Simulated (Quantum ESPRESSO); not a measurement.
ZrB:

```
CELL_PARAMETERS angstrom
0.00000 2.32500 2.32500
2.32500 0.00000 2.32500
2.32500 2.32500 0.00000
ATOMIC_POSITIONS crystal
Zr 0.00000 0.00000 0.00000
B 0.50000 0.50000 0.50000
```

Base run:

```yaml
Program: Quantum ESPRESSO 7.5
Functional: PBEsol
Potentials_or_basis: GBRV 1.5 PBEsol
Cutoff: 612 eV
Density_cutoff: 4898 eV
k_mesh: 10 × 10 × 10
Occupations: fermi-dirac, width 0.05 eV
Spin: no spin polarisation
Hubbard_terms: Zr d U = 1 eV
```

Its results: band gap on the k mesh none (metal or under the smearing width); pressure 30.6 GPa.

Q: The run is repeated on the same cell with these changes: hubbard terms from Zr d U = 1 eV to none. What comes out?

A: Band gap on the k mesh none (metal or under the smearing width); pressure 29.1 GPa.

Caveats: the pressure on the cell as given is tens of GPa; U without spin polarisation on a metal has little footing (some runs); the U is typed as a test and isn't derived for this compound (some runs).

Wall time of the runs with 2 atoms in the input: PBEsol+U single point, 8 s; PBEsol single point, 8.8 s. They ran on 2 MPI ranks of Intel Xeon Platinum 8375C (Ice Lake). Each time covers all that its run computed. The hosts were shared, so the times are rough.
